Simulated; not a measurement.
# LiPb: a strain scan

Aim: for LiPb, strain the cell along the Voigt pattern (1, 0, 0, 0, 0, 0).

Method: DFT PBEsol, scalar-relativistic, plane waves, PAW.

### Step 1. The structure to begin with

The structure is trigonal, space group R-3m (No. 166). The conventional cell has a = 4.987 Å, b = 4.987 Å, c = 6.188 Å, α = 90.00°, β = 90.00°, γ = 120.00°. Li (site symmetry -3m) has 8 Pb at 3.06 to 3.09 Å as nearest neighbours. Pb (site symmetry -3m) has 8 Li at 3.06 to 3.09 Å as nearest neighbours.

As a file:

```
CELL_PARAMETERS angstrom
2.49350 1.43962 2.06267
-2.49350 1.43962 2.06267
0.00000 -2.87925 2.06267
ATOMIC_POSITIONS crystal
Li 0.50000 0.50000 0.50000
Pb 0.00000 0.00000 0.00000
```

The cell is taken as given, not relaxed at this level.

### Step 2. Setting up a strain scan

The cell is strained by ε times the Voigt pattern (1, 0, 0, 0, 0, 0) (xx, yy, zz, yz, xz, xy; engineering shear), with fractional coordinates fixed (clamped ions). The stress on the pattern is the sum of the stress components weighted by it, tension positive.

### Step 3. Point ε = -0.1000

input.yaml

```yaml
crystal:
  lattice:
    - [2.2441502555, 1.4396230601, 2.06267]
    - [-2.2441502555, 1.4396230601, 2.06267]
    - [0.0, -2.8792461203, 2.06267]
  atoms:
    - { symbol: Li, position: [0.5, 0.5, 0.5] }
    - { symbol: Pb, position: [0.0, 0.0, 0.0] }
basis:
  ecutwfc: 420
kpoints:
  mp_grid: { grid: [15, 15, 15] }
hamiltonian:
  xc: pbesol
scf:
  occupations: { method: gaussian, width: 0.15 }
output:
  forces: true
  stress: true
  eigenvalues: true
```

Standard output:

```text
Warning: RAYON_NUM_THREADS=1 ignored (pool sized by the plan → 1); use --threads N
Engine: dft, x86_64-unknown-linux-gnu
Pseudopotentials: kind: paw
Pseudopotential: Li, paw, valence charge 3, recommended cutoff 420 eV (normal), Li.paw
Pseudopotential: Pb, paw, valence charge 14, recommended cutoff 420 eV (normal), Pb.paw
Functional definition: PBEsol
  exchange = pbesol_x
  correlation = pbesol_c
Crystal: 2 atoms, lattice volume = 39.984 Å³
Basis set: ecut = 420 eV, 785 PW (Γ), exchange–correlation on 48×48×48 points (8 copies of the dense FFT grid, shifted against one another)
Bands: 13, of which v1, the nominal top of the filled ones, is band 9 counted from 1 (8 counted from 0)
Symmetry: 4 space group operations
Space group: C2/m (ITA 12), of the structure as read, at distance tolerance 3.4e-5 Å
k-points: 904 of 3375
Non-local potential: Li, projectors of the file, l = 0: 3, l = 1: 2, l = 2: 1
Non-local potential: Pb, projectors of the file, l = 0: 2, l = 1: 2, l = 2: 2, l = 3: 2
PAW form: soft (Blöchl's): semilocal exchange-correlation on the pseudo side does not see the compensation charge
PAW frozen core: Pb, regenerated for the run's functional, and the local potential with it (the file was generated under x = pbe(κ = 0.804, μ = 0.2195149727645171), c = pbe(β = 0.06672455060314922))
PAW one-centre angular grid: Li, 110 points (default); XC on 64 Gauss nodes
PAW one-centre angular grid: Pb, 590 points (default); XC on 64 Gauss nodes
Initial density: superposition of atomic densities (neutral atoms: chi_scale 0, normalization atom), corrected by the library's trained network
Initial wavefunctions: pseudopotential atomic-orbital guess
Functional: x = pbesol(κ = 0.804, μ = 0.12345679012345678), c = pbesol(β = 0.046)
SCF iter   1: F=—  HF=-11958.456964 eV  |F-HF|=—  |Δ(HF+E_count)|=         —  Δρ=2.36e-3  dr2=1.37e-3  ethr=1.77e-3  ⟨swp⟩=5.8  Hψ=67569  notcnv=0
preconditioner: auto → none  [metal: Δε(μ)=0.009 eV  Ē_g=18.207 eV  σ=0.150 eV  W_gap=0.03  n_scr=6 (ndim 8)  ℏωp=22.7 eV  f_vac=0.000  D(μ)=0.66/eV (n_scr^D=0)  sad-step TF]
SCF iter   2: F=—  HF=-11958.455401 eV  |F-HF|=—  |Δ(HF+E_count)|=   1.56e-3  Δρ=1.29e-3  dr2=4.88e-4  ethr=8.08e-6  ⟨swp⟩=2.3  Hψ=25568  notcnv=0
SCF iter   3: F=—  HF=-11958.455212 eV  |F-HF|=—  |Δ(HF+E_count)|=   1.90e-4  Δρ=5.84e-4  dr2=1.93e-4  ethr=2.87e-6  ⟨swp⟩=2.0  Hψ=19115  notcnv=0
SCF iter   4: F=—  HF=-11958.455121 eV  |F-HF|=—  |Δ(HF+E_count)|=   9.01e-5  Δρ=1.34e-4  dr2=1.39e-5  ethr=1.14e-6  ⟨swp⟩=2.1  Hψ=17338  notcnv=0
SCF iter   5: F=—  HF=-11958.455113 eV  |F-HF|=—  |Δ(HF+E_count)|=   8.15e-6  Δρ=3.72e-5  dr2=1.17e-6  ethr=8.15e-8  ⟨swp⟩=2.0  Hψ=18187  notcnv=0
SCF iter   6: F=—  HF=-11958.455113 eV  |F-HF|=—  |Δ(HF+E_count)|=   4.02e-7  Δρ=1.60e-5  dr2=2.14e-7  ethr=6.85e-9  ⟨swp⟩=2.1  Hψ=18194  notcnv=0
SCF iter   7: F=-11958.455113 eV  HF=-11958.455113 eV  |F-HF|=8.52e-9  |Δ(HF+E_count)|=   9.53e-8  Δρ=3.17e-6  dr2=8.74e-9  ethr=5.88e-10  ⟨swp⟩=6.6  Hψ=51370  notcnv=0
SCF 1 converged in 7 iterations: F = -11958.455113 eV  dr2 = 8.74e-9
SCF converged after 7 iterations
Free energy (F): -11958.455113 eV
Harris-Foulkes:  -11958.455113 eV  (|F-HF|=8.52e-9)
Internal energy: -11958.447710 eV  (E = F + TS)
E sigma→0 (E₀):  -11958.451412 eV
Entropy (-TS):   -0.007403 eV (-3.701 meV/atom)
Fermi energy:    9.354963 eV
--- Per-component energies (eV) ---
  E_band       = -123.685652
  E_kinetic    = 314.279481
  E_local      = -1177.906902  (includes V_loc(G=0)·N_el)
  E_nonlocal   = 318.418380
  E_hartree    = 459.605162
  E_xc         = -230.346982
  E_vxc        = -147.625550  (∫ρ·V_xc dr)
  E_paw        = -10276.963360  (= ΣΔE_a)
  E_vpaw       = -350.064587  (= ΣTr[D̂ρ^β])
  E_aug_tail   = 0.000055  (compensation charges beyond the density's cutoff)
  E_ewald      = -1365.595661
  E_core_change = 0.062117  (= ΣΔE_core)
  E_smearing   = -0.007403  (= −TS)
  E_closure    = 0.000000  (closes the sum)
  Σ components = -11958.455113   (vs F -11958.455113, Δ=0.00e0)
--- Forces (eV/Å), atoms counted from 1 ---
  atom   1  Li     0.00000000     0.00000000     0.00000000
  atom   2  Pb     0.00000000     0.00000000    -0.00000000
  max |Σ_I F_I| component: 2.96e-30 eV/Å
--- Stress (GPa, compression-positive) ---
        6.630977       0.000000       0.000000
        0.000000       2.574826      -0.375108
        0.000000      -0.375108       1.971063
  P = ⅓ Tr σ = 3.7256 GPa (37.256 kbar)
--- Band table (eV; the first three rows and the last of 904) ---
  k-point 0: bands = ["-36.5989", "-7.6540", "-7.5968", "-7.3089", "-7.2797", "-7.2760", "-1.7029", "10.9180", "11.8565", "12.6635", "15.1044", "16.5027", "16.6015"]
  k-point 1: bands = ["-36.5989", "-7.6533", "-7.5877", "-7.3124", "-7.2828", "-7.2758", "-1.6600", "10.4226", "11.9213", "12.7237", "15.6431", "16.5391", "16.6341"]
  k-point 2: bands = ["-36.5987", "-7.6514", "-7.5619", "-7.3223", "-7.2916", "-7.2750", "-1.5327", "9.3755", "12.1137", "12.9030", "16.3255", "16.7319", "17.1376"]
  k-point 903: bands = ["-36.5930", "-7.5389", "-7.5114", "-7.5095", "-7.1510", "-7.1072", "3.7818", "8.0108", "8.8333", "8.9640", "11.4650", "12.3959", "12.6617"]
```

Run time: 9.9 s. Hardware: 1 thread of an x86-64 CPU, shared host; peak memory 0.74 GiB.

### Step 4. At ε = 0.0750

input.yaml: that of step 3 with these lines changed.

```diff
@@ -2,4 +2,4 @@
   lattice:
-    - [2.2441502555, 1.4396230601, 2.06267]
-    - [-2.2441502555, 1.4396230601, 2.06267]
+    - [2.6805128052, 1.4396230601, 2.06267]
+    - [-2.6805128052, 1.4396230601, 2.06267]
     - [0.0, -2.8792461203, 2.06267]
```

Standard output:

```text
Warning: RAYON_NUM_THREADS=1 ignored (pool sized by the plan → 1); use --threads N
[... 7 set-up lines as earlier in the session ...]
Crystal: 2 atoms, lattice volume = 47.758 Å³
Basis set: ecut = 420 eV, 947 PW (Γ), exchange–correlation on 50×50×48 points (8 copies of the dense FFT grid, shifted against one another)
Bands: 13, of which v1, the nominal top of the filled ones, is band 9 counted from 1 (8 counted from 0)
[... 1 set-up line as earlier in the session ...]
Space group: C2/m (ITA 12), of the structure as read, at distance tolerance 3.6e-5 Å
k-points: 904 of 3375
[... 9 set-up lines as earlier in the session ...]
SCF iter   1: F=—  HF=-11958.479376 eV  |F-HF|=—  |Δ(HF+E_count)|=         —  Δρ=1.90e-3  dr2=1.05e-3  ethr=1.77e-3  ⟨swp⟩=5.7  Hψ=64900  notcnv=0
preconditioner: auto → none  [metal: Δε(μ)=0.005 eV  Ē_g=17.415 eV  σ=0.150 eV  W_gap=0.02  n_scr=6 (ndim 8)  ℏωp=20.8 eV  f_vac=0.000  D(μ)=0.76/eV (n_scr^D=0)  sad-step TF]
SCF iter   2: F=—  HF=-11958.478053 eV  |F-HF|=—  |Δ(HF+E_count)|=   1.32e-3  Δρ=9.77e-4  dr2=3.72e-4  ethr=6.17e-6  ⟨swp⟩=2.5  Hψ=25426  notcnv=0
SCF iter   3: F=—  HF=-11958.477928 eV  |F-HF|=—  |Δ(HF+E_count)|=   1.25e-4  Δρ=4.46e-4  dr2=1.51e-4  ethr=2.19e-6  ⟨swp⟩=2.0  Hψ=19182  notcnv=0
SCF iter   4: F=—  HF=-11958.477856 eV  |F-HF|=—  |Δ(HF+E_count)|=   7.25e-5  Δρ=9.56e-5  dr2=8.85e-6  ethr=8.88e-7  ⟨swp⟩=2.1  Hψ=17962  notcnv=0
SCF iter   5: F=—  HF=-11958.477859 eV  |F-HF|=—  |Δ(HF+E_count)|=   3.55e-6  Δρ=1.62e-5  dr2=1.77e-7  ethr=5.21e-8  ⟨swp⟩=2.1  Hψ=18036  notcnv=0
SCF iter   6: F=-11958.477859 eV  HF=-11958.477859 eV  |F-HF|=5.85e-8  |Δ(HF+E_count)|=   1.98e-8  Δρ=8.24e-6  dr2=6.69e-8  ethr=5.88e-10  ⟨swp⟩=5.9  Hψ=49568  notcnv=0
SCF 1 converged in 6 iterations: F = -11958.477859 eV  dr2 = 6.69e-8
SCF converged after 6 iterations
Free energy (F): -11958.477859 eV
Harris-Foulkes:  -11958.477859 eV  (|F-HF|=5.85e-8)
Internal energy: -11958.469255 eV  (E = F + TS)
E sigma→0 (E₀):  -11958.473557 eV
Entropy (-TS):   -0.008604 eV (-4.302 meV/atom)
Fermi energy:    7.210613 eV
--- Per-component energies (eV) ---
  E_band       = -156.638411
  E_kinetic    = 310.805199
  E_local      = -1298.745397  (includes V_loc(G=0)·N_el)
  E_nonlocal   = 318.272583
  E_hartree    = 503.909905
  E_xc         = -228.839248
  E_vxc        = -145.597129  (∫ρ·V_xc dr)
  E_paw        = -10276.451371  (= ΣΔE_a)
  E_vpaw       = -349.202840  (= ΣTr[D̂ρ^β])
  E_aug_tail   = 0.000062  (compensation charges beyond the density's cutoff)
  E_ewald      = -1287.483103
  E_core_change = 0.062117  (= ΣΔE_core)
  E_smearing   = -0.008604  (= −TS)
  E_closure    = -0.000000  (closes the sum)
  Σ components = -11958.477859   (vs F -11958.477859, Δ=0.00e0)
--- Forces (eV/Å), atoms counted from 1 ---
  atom   1  Li     0.00000000     0.00000000     0.00000000
  atom   2  Pb    -0.00000000     0.00000000     0.00000000
  max |Σ_I F_I| component: 4.93e-32 eV/Å
--- Stress (GPa, compression-positive) ---
       -3.784406       0.000000       0.000000
        0.000000      -2.127371       0.219243
        0.000000       0.219243      -2.392217
  P = ⅓ Tr σ = -2.7680 GPa (-27.680 kbar)
--- Band table (eV; the first three rows and the last of 904) ---
  k-point 0: bands = ["-38.7947", "-9.5282", "-9.4886", "-9.3227", "-9.3138", "-9.3088", "-2.8809", "8.9874", "9.4381", "9.9600", "11.9733", "13.3067", "13.8363"]
  k-point 1: bands = ["-38.7947", "-9.5186", "-9.4880", "-9.3224", "-9.3172", "-9.3121", "-2.8364", "9.0449", "9.3721", "9.4970", "12.0675", "13.3474", "14.4320"]
  k-point 2: bands = ["-38.7945", "-9.4915", "-9.4863", "-9.3272", "-9.3214", "-9.3213", "-2.7044", "8.2135", "9.2319", "9.6716", "12.1667", "13.4694", "15.7749"]
  k-point 903: bands = ["-38.7922", "-9.4518", "-9.4506", "-9.4339", "-9.2252", "-9.2010", "1.1832", "6.5019", "6.6146", "7.0581", "9.7350", "9.8771", "10.1498"]
```

Wall time 11 s (1 thread of an x86-64 CPU, shared host); peak memory 0.78 GiB.

### Step 5. Point ε = -0.0500

input.yaml: that of step 4 with these lines changed.

```diff
@@ -2,4 +2,4 @@
   lattice:
-    - [2.6805128052, 1.4396230601, 2.06267]
-    - [-2.6805128052, 1.4396230601, 2.06267]
+    - [2.3688252697, 1.4396230601, 2.06267]
+    - [-2.3688252697, 1.4396230601, 2.06267]
     - [0.0, -2.8792461203, 2.06267]
```

Standard output:

```text
[... 31 lines left out ...]
SCF 1 converged in 7 iterations: F = -11958.516818 eV  dr2 = 9.86e-9
SCF converged after 7 iterations
Free energy (F): -11958.516818 eV
Harris-Foulkes:  -11958.516818 eV  (|F-HF|=9.57e-9)
Internal energy: -11958.508867 eV  (E = F + TS)
E sigma→0 (E₀):  -11958.512842 eV
Entropy (-TS):   -0.007952 eV (-3.976 meV/atom)
Fermi energy:    8.646339 eV
--- Per-component energies (eV) ---
  E_band       = -134.115582
  E_kinetic    = 313.077948
  E_local      = -1214.186611  (includes V_loc(G=0)·N_el)
  E_nonlocal   = 318.359273
  E_hartree    = 472.698225
  E_xc         = -229.843964
  E_vxc        = -146.951800  (∫ρ·V_xc dr)
  E_paw        = -10276.812523  (= ΣΔE_a)
  E_vpaw       = -349.814333  (= ΣTr[D̂ρ^β])
  E_aug_tail   = 0.000065  (compensation charges beyond the density's cutoff)
  E_ewald      = -1341.863397
  E_core_change = 0.062117  (= ΣΔE_core)
  E_smearing   = -0.007952  (= −TS)
  E_closure    = -0.000000  (closes the sum)
  Σ components = -11958.516818   (vs F -11958.516818, Δ=0.00e0)
--- Forces (eV/Å), atoms counted from 1 ---
  atom   1  Li     0.00000000     0.00000000     0.00000000
  atom   2  Pb     0.00000000     0.00000000     0.00000000
  max |Σ_I F_I| component: 3.33e-31 eV/Å
--- Stress (GPa, compression-positive) ---
        2.466670       0.000000       0.000000
        0.000000       0.561720      -0.079109
        0.000000      -0.079109       0.127520
  P = ⅓ Tr σ = 1.0520 GPa (10.520 kbar)
--- Band table (eV; the first three rows and the last of 904) ---
  k-point 0: bands = ["-37.3044", "-8.2268", "-8.1993", "-7.9353", "-7.9238", "-7.9190", "-2.0743", "10.6174", "11.0177", "11.4481", "14.4294", "15.2574", "15.4726"]
  k-point 1: bands = ["-37.3043", "-8.2261", "-8.1900", "-7.9387", "-7.9270", "-7.9188", "-2.0307", "10.0931", "11.0805", "11.5077", "14.7700", "15.5082", "15.5275"]
  k-point 2: bands = ["-37.3041", "-8.2243", "-8.1637", "-7.9484", "-7.9361", "-7.9180", "-1.9015", "9.0093", "11.2669", "11.6873", "14.9631", "15.6150", "16.6693"]
  k-point 903: bands = ["-37.2998", "-8.1303", "-8.1186", "-8.1177", "-7.7972", "-7.7756", "2.9844", "7.7042", "8.1048", "8.1670", "11.0312", "11.4577", "11.6767"]
```

Run time: 10 s. Hardware: 1 thread of an x86-64 CPU, shared host; peak memory 0.74 GiB.

### Step 6. Point ε = 0.0250

input.yaml: that of step 5 with these lines changed.

```diff
@@ -2,4 +2,4 @@
   lattice:
-    - [2.3688252697, 1.4396230601, 2.06267]
-    - [-2.3688252697, 1.4396230601, 2.06267]
+    - [2.555837791, 1.4396230601, 2.06267]
+    - [-2.555837791, 1.4396230601, 2.06267]
     - [0.0, -2.8792461203, 2.06267]
```

Standard output:

```text
Warning: RAYON_NUM_THREADS=1 ignored (pool sized by the plan → 1); use --threads N
[... 7 set-up lines as earlier in the session ...]
Crystal: 2 atoms, lattice volume = 45.537 Å³
Basis set: ecut = 420 eV, 895 PW (Γ), exchange–correlation on 48×48×48 points (8 copies of the dense FFT grid, shifted against one another)
Bands: 13, of which v1, the nominal top of the filled ones, is band 9 counted from 1 (8 counted from 0)
[... 2 set-up lines as earlier in the session ...]
k-points: 904 of 3375
[... 9 set-up lines as earlier in the session ...]
SCF iter   1: F=—  HF=-11958.519794 eV  |F-HF|=—  |Δ(HF+E_count)|=         —  Δρ=1.93e-3  dr2=9.95e-4  ethr=1.77e-3  ⟨swp⟩=5.7  Hψ=65703  notcnv=0
preconditioner: auto → none  [metal: Δε(μ)=0.011 eV  Ē_g=17.609 eV  σ=0.150 eV  W_gap=0.04  n_scr=6 (ndim 8)  ℏωp=21.3 eV  f_vac=0.000  D(μ)=0.69/eV (n_scr^D=0)  sad-step TF]
SCF iter   2: F=—  HF=-11958.518457 eV  |F-HF|=—  |Δ(HF+E_count)|=   1.34e-3  Δρ=1.07e-3  dr2=3.93e-4  ethr=5.85e-6  ⟨swp⟩=2.2  Hψ=25512  notcnv=0
SCF iter   3: F=—  HF=-11958.518345 eV  |F-HF|=—  |Δ(HF+E_count)|=   1.11e-4  Δρ=5.89e-4  dr2=2.23e-4  ethr=2.31e-6  ⟨swp⟩=2.0  Hψ=19134  notcnv=0
SCF iter   4: F=—  HF=-11958.518238 eV  |F-HF|=—  |Δ(HF+E_count)|=   1.07e-4  Δρ=1.33e-4  dr2=1.47e-5  ethr=1.31e-6  ⟨swp⟩=2.0  Hψ=16997  notcnv=0
SCF iter   5: F=—  HF=-11958.518234 eV  |F-HF|=—  |Δ(HF+E_count)|=   4.59e-6  Δρ=2.90e-5  dr2=8.36e-7  ethr=8.67e-8  ⟨swp⟩=2.0  Hψ=18231  notcnv=0
SCF iter   6: F=—  HF=-11958.518233 eV  |F-HF|=—  |Δ(HF+E_count)|=   1.94e-7  Δρ=1.55e-5  dr2=2.44e-7  ethr=4.92e-9  ⟨swp⟩=1.3  Hψ=12645  notcnv=0
SCF iter   7: F=-11958.518233 eV  HF=-11958.518233 eV  |F-HF|=1.85e-8  |Δ(HF+E_count)|=   1.02e-7  Δρ=4.15e-6  dr2=1.80e-8  ethr=5.88e-10  ⟨swp⟩=6.5  Hψ=49466  notcnv=0
SCF 1 converged in 7 iterations: F = -11958.518233 eV  dr2 = 1.80e-8
SCF converged after 7 iterations
Free energy (F): -11958.518233 eV
Harris-Foulkes:  -11958.518233 eV  (|F-HF|=1.85e-8)
Internal energy: -11958.510423 eV  (E = F + TS)
E sigma→0 (E₀):  -11958.514328 eV
Entropy (-TS):   -0.007811 eV (-3.905 meV/atom)
Fermi energy:    7.738729 eV
--- Per-component energies (eV) ---
  E_band       = -148.165948
  E_kinetic    = 311.601345
  E_local      = -1265.847590  (includes V_loc(G=0)·N_el)
  E_nonlocal   = 318.300152
  E_hartree    = 491.653024
  E_xc         = -229.201523
  E_vxc        = -146.087132  (∫ρ·V_xc dr)
  E_paw        = -10276.592864  (= ΣΔE_a)
  E_vpaw       = -349.443866  (= ΣTr[D̂ρ^β])
  E_aug_tail   = 0.000057  (compensation charges beyond the density's cutoff)
  E_ewald      = -1308.485142
  E_core_change = 0.062117  (= ΣΔE_core)
  E_smearing   = -0.007811  (= −TS)
  E_closure    = 0.000000  (closes the sum)
  Σ components = -11958.518233   (vs F -11958.518233, Δ=0.00e0)
--- Forces (eV/Å), atoms counted from 1 ---
  atom   1  Li     0.00000000     0.00000000     0.00000000
  atom   2  Pb     0.00000000     0.00000000     0.00000000
  max |Σ_I F_I| component: 0.00e0 eV/Å
--- Stress (GPa, compression-positive) ---
       -1.947190       0.000000       0.000000
        0.000000      -1.269966       0.059195
        0.000000       0.059195      -1.654101
  P = ⅓ Tr σ = -1.6238 GPa (-16.238 kbar)
--- Band table (eV; the first three rows and the last of 904) ---
  k-point 0: bands = ["-38.2419", "-9.0231", "-9.0094", "-8.7938", "-8.7901", "-8.7885", "-2.5753", "9.8791", "9.9990", "10.2167", "12.9707", "14.0773", "14.2541"]
  k-point 1: bands = ["-38.2418", "-9.0136", "-9.0088", "-8.7942", "-8.7928", "-8.7919", "-2.5311", "9.6398", "9.9512", "10.0594", "13.0837", "14.1163", "14.8006"]
  k-point 2: bands = ["-38.2416", "-9.0071", "-8.9868", "-8.8032", "-8.8013", "-8.7925", "-2.3999", "8.5155", "10.1269", "10.2382", "13.1843", "14.2332", "16.1039"]
  k-point 903: bands = ["-38.2387", "-8.9460", "-8.9455", "-8.9398", "-8.6800", "-8.6709", "1.8678", "7.1049", "7.1649", "7.3124", "10.3498", "10.4578", "10.5090"]
```

It took 10 s on 1 thread of an x86-64 CPU, shared host; peak memory 0.77 GiB.

### Step 7. The scan collected

All points in order; energies are free energies above the reference cell:

```
      ε  ΔE (meV/atom)  stress on the pattern (GPa)  pressure (GPa)
-0.1000           36.3                        -6.63             3.7
-0.0500            5.5                        -2.47             1.1
 0.0000            0.0                         0.75            -0.9
 0.0250            4.8                         1.95            -1.6
 0.0750           24.9                         3.78            -2.8
```

### Step 8. Outcome

| quantity | value |
| --- | --- |
| slope of the stress at ε = 0, from the points at -0.0500, 0 and 0.0250 | 53 GPa |

In words: From the stress slope, C11 is about 53 GPa with the ions clamped; letting the atoms relax could not make it stiffer. The step is wide, so higher orders mix in. The undisturbed cell stays the lowest of the sampled points. Spin-orbit coupling is left out for Pb.
